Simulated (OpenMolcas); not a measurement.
# A workflow on C3H9O4P (SMILES O=P(OC)(OC)OC), part 3 of 3

OpenMolcas 26.06. Earlier steps stand in the parts before.

### Step 6. The energy along one coordinate at MC-PDFT[tPBE](2,2)/ANO-RCC-VDZ (DKH2, RICD fitting) (run 5)

The input, step5.input:

```
>>> COPY $CurrDir/step2.RasOrb $Project.RasOrb
>>> ForEach K in (1, 2, 3, 4, 5, 6, 7, 8, 9)

&GATEWAY
 Coord=$CurrDir/point$K.xyz
 Basis=ANO-RCC-VDZ
 Group=NoSym
 RICD

&SEWARD

&RASSCF
 FileOrb=$Project.RasOrb
 Spin=1
 Nactel=2 0 0
 Inactive=36
 Ras2=2
 OrbListing=Nothing
 OrbAppear=Compact

&MCPDFT
 KSDFT=T:PBE
>>> EndDo
```

On the command line:

```sh
$ export MOLCAS_MEM=1860
$ pymolcas step5.input > step5.log
```

Standard output:

```text
--- Start Module: gateway ---

                                              &GATEWAY

                       available to each process: 1.9 GB of memory, 1 thread

++    Symmetry information:
      ---------------------

                    Character Table for C1

                             E
                    a        1  x, y, xy, Rz, z, xz, Ry, yz, Rx, I
--

++    Basis set information:
      ----------------------

      Basis set label: O.ANO-RCC...3S2P.

      Electronic valence basis set:
      ------------------
      Associated Effective Charge   8.000000 au
      Associated Actual Charge      8.000000 au
      Nuclear Model: Point charge

      Shell  nPrim  nBasis  Cartesian Spherical Contaminant
         s      14       3        X
         p       9       2        X

      Basis set label: P.ANO-RCC...4S3P.

      Electronic valence basis set:
      ------------------
      Associated Effective Charge  15.000000 au
      Associated Actual Charge     15.000000 au
      Nuclear Model: Point charge

      Shell  nPrim  nBasis  Cartesian Spherical Contaminant
         s      17       4        X
         p      12       3        X

      Basis set label: O.ANO-RCC...3S2P.

      Electronic valence basis set:
      ------------------
      Associated Effective Charge   8.000000 au
      Associated Actual Charge      8.000000 au
      Nuclear Model: Point charge

      Shell  nPrim  nBasis  Cartesian Spherical Contaminant
         s      14       3        X
         p       9       2        X

      Basis set label: C.ANO-RCC...3S2P.

      Electronic valence basis set:
      ------------------
      Associated Effective Charge   6.000000 au
      Associated Actual Charge      6.000000 au
      Nuclear Model: Point charge

      Shell  nPrim  nBasis  Cartesian Spherical Contaminant
         s      14       3        X
         p       9       2        X

      Basis set label: O.ANO-RCC...3S2P.

      Electronic valence basis set:
      ------------------
      Associated Effective Charge   8.000000 au
      Associated Actual Charge      8.000000 au
      Nuclear Model: Point charge

      Shell  nPrim  nBasis  Cartesian Spherical Contaminant
         s      14       3        X
         p       9       2        X

      Basis set label: C.ANO-RCC...3S2P.

      Electronic valence basis set:
      ------------------
      Associated Effective Charge   6.000000 au
      Associated Actual Charge      6.000000 au
      Nuclear Model: Point charge

      Shell  nPrim  nBasis  Cartesian Spherical Contaminant
         s      14       3        X
         p       9       2        X

      Basis set label: O.ANO-RCC...3S2P.

      Electronic valence basis set:
      ------------------
      Associated Effective Charge   8.000000 au
      Associated Actual Charge      8.000000 au
      Nuclear Model: Point charge

      Shell  nPrim  nBasis  Cartesian Spherical Contaminant
         s      14       3        X
         p       9       2        X

      Basis set label: C.ANO-RCC...3S2P.

      Electronic valence basis set:
      ------------------
      Associated Effective Charge   6.000000 au
      Associated Actual Charge      6.000000 au
      Nuclear Model: Point charge

      Shell  nPrim  nBasis  Cartesian Spherical Contaminant
         s      14       3        X
         p       9       2        X

      Basis set label: H.ANO-RCC...2S.

      Electronic valence basis set:
      ------------------
      Associated Effective Charge   1.000000 au
      Associated Actual Charge      1.000000 au
      Nuclear Model: Point charge

      Shell  nPrim  nBasis  Cartesian Spherical Contaminant
         s       8       2        X
--

++    Molecular structure info:
      -------------------------

                    ************************************************
                    **** Cartesian Coordinates / bohr, angstrom ****
                    ************************************************

     Center  Label                x              y              z                     x              y              z
        1      O1               0.506940      -0.708235       3.645680              0.268261      -0.374782       1.929211
        2      P2               0.688637      -0.188050       0.948304              0.364411      -0.099512       0.501821
        3      O3               2.895988      -1.670994      -0.386069              1.532491      -0.884252      -0.204299
[... 13 lines of this table left out ...]
       17      H17             -3.559430      -2.987661       2.120388             -1.883569      -1.581002       1.122061

                    *************************************************
                    **** InterNuclear Distances / bohr, angstrom ****
                    *************************************************

     Atom centers         bohr        angstrom
   14 H14       6 C6      2.056785        1.088404
   11 H11       4 C4      2.057116        1.088579
   15 H15       8 C8      2.057542        1.088804
[... 53 lines of this table left out ...]
    8 C8        1 O1      5.662109        2.996259
--

            Nuclear Potential Energy            559.03102070 au

--- Stop Module: gateway /rc=_RC_ALL_IS_WELL_ ---

--- Start Module: seward ---

                                              &SEWARD

                       available to each process: 1.9 GB of memory, 1 thread

[... 53 lines left out ...]
      Nuclear repulsion energy =  559.03102070
[... 89 lines left out ...]
      printout of CI-coefficients larger than  0.05 for root  1
[... 9 lines left out ...]
      *                                                    Final results                                                     *
[... 19 lines left out ...]
::    RASSCF root number  1 Total energy:   -759.91085822
[... 100 lines left out ...]
      Spin density orbitals for root   1 are written to the SPDORB.1 file
[... 117 lines left out ...]
      Total MCPDFT energy for state   1                                  -762.24961892
[... 305 lines left out ...]
      Convergence after 13 iterations
[... 12 lines left out ...]
      conf/sym  11     Coeff  Weight
[... 14 lines left out ...]
      RASSCF energy for state  1                   -759.93899202
[... 47 lines left out ...]
      Dipole Moment (debye):
[... 120 lines left out ...]
      Wave function energy weight                0.00
[... 288 lines left out ...]
      Nuclear repulsion energy =  549.59667074
[... 89 lines left out ...]
      printout of CI-coefficients larger than  0.05 for root  1
[... 9 lines left out ...]
      *                                                    Final results                                                     *
[... 19 lines left out ...]
::    RASSCF root number  1 Total energy:   -759.93675737
[... 99 lines left out ...]
      Spin density orbitals for root   1 are written to the SPDORB.1 file
[... 117 lines left out ...]
      Total MCPDFT energy for state   1                                  -762.27139256
[... 305 lines left out ...]
      Convergence after 14 iterations
[... 12 lines left out ...]
      conf/sym  11     Coeff  Weight
[... 14 lines left out ...]
      RASSCF energy for state  1                   -759.91078097
[... 47 lines left out ...]
      Dipole Moment (debye):
[... 120 lines left out ...]
      Wave function energy weight                0.00
[... 296 lines left out ...]
      Convergence after 14 iterations
[... 12 lines left out ...]
      conf/sym  11     Coeff  Weight
[... 14 lines left out ...]
      RASSCF energy for state  1                   -759.86798634
[... 47 lines left out ...]
      Dipole Moment (debye):
[... 120 lines left out ...]
      Wave function energy weight                0.00
[... 288 lines left out ...]
      Nuclear repulsion energy =  529.59559862
[... 89 lines left out ...]
      printout of CI-coefficients larger than  0.05 for root  1
[... 9 lines left out ...]
      *                                                    Final results                                                     *
[... 19 lines left out ...]
::    RASSCF root number  1 Total energy:   -759.82714846
[... 100 lines left out ...]
      Spin density orbitals for root   1 are written to the SPDORB.1 file
[... 117 lines left out ...]
      Total MCPDFT energy for state   1                                  -762.15115552
[... 305 lines left out ...]
      Convergence after 14 iterations
[... 12 lines left out ...]
      conf/sym  11     Coeff  Weight
[... 14 lines left out ...]
      RASSCF energy for state  1                   -759.80665169
[... 47 lines left out ...]
      Dipole Moment (debye):
[... 121 lines left out ...]
      Wave function energy weight                0.00
[... 288 lines left out ...]
      Nuclear repulsion energy =  514.43873455
[... 89 lines left out ...]
      printout of CI-coefficients larger than  0.05 for root  1
[... 9 lines left out ...]
      *                                                    Final results                                                     *
[... 19 lines left out ...]
::    RASSCF root number  1 Total energy:   -759.79999078
[... 100 lines left out ...]
      Spin density orbitals for root   1 are written to the SPDORB.1 file
[... 117 lines left out ...]
      Total MCPDFT energy for state   1                                  -762.09748072
[... 305 lines left out ...]
      Convergence after 10 iterations
[... 12 lines left out ...]
      conf/sym  11     Coeff  Weight
[... 14 lines left out ...]
      RASSCF energy for state  1                   -759.79773045
[... 47 lines left out ...]
      Dipole Moment (debye):
[... 32 lines left out ...]
      Total        0.1031   0.1154   0.1133   0.1378   0.1351   0.1101   0.1219
--

      Natural Bond Order analysis for root number:  1

++    Natural Bond Order analysis
      ---------------------------
      Based on LoProp computed density
      -------------------------------------------------------------------------------------
      Atom A       Atom B       Bond Order
      -------------------------------------------------------------------------------------
      NBO located      0.999 non-bonded electrons on atom O1
      NBO located      0.967 non-bonded electrons on atom O1
      NBO located      0.966 non-bonded electrons on atom O1
      NBO located      1.000 non-bonded electrons on atom P2
      NBO located      0.997 non-bonded electrons on atom P2
      NBO located      0.997 non-bonded electrons on atom P2
      NBO located      0.997 non-bonded electrons on atom P2
      NBO located      0.999 non-bonded electrons on atom O3
      NBO located      1.009 non-bonded electrons on atom O3
      NBO located      0.999 non-bonded electrons on atom C4
      NBO located      0.999 non-bonded electrons on atom O5
      NBO located      1.013 non-bonded electrons on atom O5
      NBO located      0.999 non-bonded electrons on atom C6
      NBO located      0.999 non-bonded electrons on atom O7
      NBO located      0.999 non-bonded electrons on atom C8
      The remaining   25.469 electrons are to be considered as diffuse
--

--

      Average orbitals are written to the RASORB file
      Natural orbitals for root   1 are written to the RASORB.1 file
      Spin density orbitals for root   1 are written to the SPDORB.1 file

--- Stop Module: rasscf /rc=_RC_ALL_IS_WELL_ ---
--- Module rasscf spent 3 seconds ---

--- Start Module: mcpdft ---

                                              &MCPDFT

                       available to each process: 1.9 GB of memory, 1 thread

 ###############################################################################
 ###    WARNING: Deprecation warning: KSDF should be replaced                ###
 ###    with FUNC keyword                                                    ###
 ###############################################################################

++    Wave function specifications:
      -----------------------------

      Number of closed shell electrons          72
      Number of electrons in active shells       2
      Max number of holes in RAS1 space          0
      Max nr of electrons in RAS3 space          0
      Number of inactive orbitals               36
      Number of active orbitals                  2
      Number of secondary orbitals              56
      Spin quantum number                      0.0
      State symmetry                             1
      Number of CSFs                             3
      Number of RASSCF root(s) available         1
--

++    Orbital specifications:
      -----------------------

      Symmetry species                           1
                                                 a
      Frozen orbitals                            0
      Inactive orbitals                         36
      Active orbitals                            2
      RAS1 orbitals                              0
      RAS2 orbitals                              2
      RAS3 orbitals                              0
      Secondary orbitals                        56
      Deleted orbitals                           0
      Number of basis functions                 94
--

++    MCPDFT specifications:
      ----------------------

      Cholesky decomposition                     On
      Type of calculation                        MC-PDFT
      On-Top Functional                          T:PBE
      Exchange scaling factor                    1.00
      Correlation scaling factor                 1.00
      Wave function energy weight                0.00
--

      Numerical integration parameters
      --------------------------------
      Radial quadrature type:                         MHL
      Size of radial grid:                            75
      Lebedev angular grid:                           29
      Angular grid pruned with the crowding factor:  3.00E+00
                                 and fading factor:  6.00E+00
      Screening threshold for integral computation:   1.00E-11
      Radial quadrature accuracy:                     1.00E-25
      Maximum batch size:                             128
      AO values are stored on disk

++    DFT functional specifications:
      ------------------------------
      Using Libxc version: 6.2.2
      Please cite the following reference:
      S. Lehtola, C. Steigemann, M. J.T. Oliveira, and M. A.L. Marques.,  SoftwareX 7, 1–5 (2018) doi:10.1016/j.softx.2017.11.002

      * Perdew, Burke & Ernzerhof
        - J. P. Perdew, K. Burke, and M. Ernzerhof.,  Phys. Rev. Lett. 77, 3865 (1996) doi:10.1103/PhysRevLett.77.3865
        - J. P. Perdew, K. Burke, and M. Ernzerhof.,  Phys. Rev. Lett. 78, 1396 (1997) doi:10.1103/PhysRevLett.78.1396
      * Perdew, Burke & Ernzerhof
        - J. P. Perdew, K. Burke, and M. Ernzerhof.,  Phys. Rev. Lett. 77, 3865 (1996) doi:10.1103/PhysRevLett.77.3865
        - J. P. Perdew, K. Burke, and M. Ernzerhof.,  Phys. Rev. Lett. 78, 1396 (1997) doi:10.1103/PhysRevLett.78.1396
--
   File JOBOLD not found -- use JOBIPH.
      The MO-coefficients are taken from the file:
      JOBIPH
 Reference MC-SCF energies taken from JOBIPH

++    MC-PDFT RESULTS, STATE 0001
      ---------------------------

      MCSCF reference energy                                             -759.79773045

      Integrated total density:                                                 74.000
      Integrated alpha density before functional transformation:                37.000
      Integrated  beta density before functional transformation:                37.000
      Integrated alpha density  after functional transformation:                37.995
      Integrated  beta density  after functional transformation:                36.005
      Integrated alpha tau     before functional transformation:                 0.000
      Integrated  beta tau     before functional transformation:                 0.000
      Integrated alpha tau      after functional transformation:                 0.000
      Integrated  beta tau      after functional transformation:                 0.000
      NOTE:
      Densities after transformation are intermediate quantities
      and should not be interpreted as real spin densities

      Exchange energy scaling factor                                          1.000000
      Correlation energy scaling factor                                       1.000000

      Integrated alpha exchange energy                                      -37.765048
      Integrated beta  exchange energy                                      -36.609265
      Integrated  correlation   energy                                       -2.507114

      Nuclear Repulsion energy                                            505.27261461
      CASSCF contribution energy                                         -685.21293328
      On-top energy                                                       -76.88142665

      Total MCPDFT energy for state   1                                  -762.09435993
--

::    MCPDFT root number  1 Total energy:   -762.09435993

--- Stop Module: mcpdft /rc=_RC_ALL_IS_WELL_ ---
--- Module mcpdft spent 3 seconds ---

>>> END FOREACH

.##################.
.# Happy landing! #.
.##################.

    Timing: Wall=93.92 User=86.65 System=7.13
```

It took 95 s on 1 thread of Arm Neoverse V1, shared host; peak memory 0.087 GiB.

The scan, from its lowest point:

| C4–O3 (Å) | energy (kJ/mol) |
| --- | --- |
| 1.281 | 66.9 |
| 1.424 | 0.0 |
| 1.566 | 9.8 |
| 1.780 | 80.7 |
| 2.064 | 194.9 |
| 2.420 | 325.5 |
| 2.847 | 429.4 |
| 3.417 | 466.4 |
| 4.271 | 474.6 |

### Step 7. Summary of results

What follows sums up all 3 parts.

```
                                                        quantity          value
                              run 1, HF/ANO-RCC-MB: total energy  -759.41072 Eh
                             run 1, HF/ANO-RCC-MB: dipole moment         3.52 D
                               run 1, HF/ANO-RCC-MB: HOMO energy      -12.34 eV
                               run 1, HF/ANO-RCC-MB: LUMO energy        6.70 eV
                             run 1, HF/ANO-RCC-MB: HOMO–LUMO gap       19.04 eV
                    run 2, CASSCF(2,2)/ANO-RCC-VDZ: total energy  -759.93897 Eh
  run 2, CASSCF(2,2)/ANO-RCC-VDZ: dipole moment (CASSCF density)         4.71 D
       run 3, CASPT2(2,2)/ANO-RCC-VDZ: lowest energy of the scan  -760.73938 Eh
    run 4, SC-NEVPT2(2,2)/ANO-RCC-VDZ: lowest energy of the scan  -760.74195 Eh
run 5, MC-PDFT[tPBE](2,2)/ANO-RCC-VDZ: lowest energy of the scan  -762.27512 Eh
```
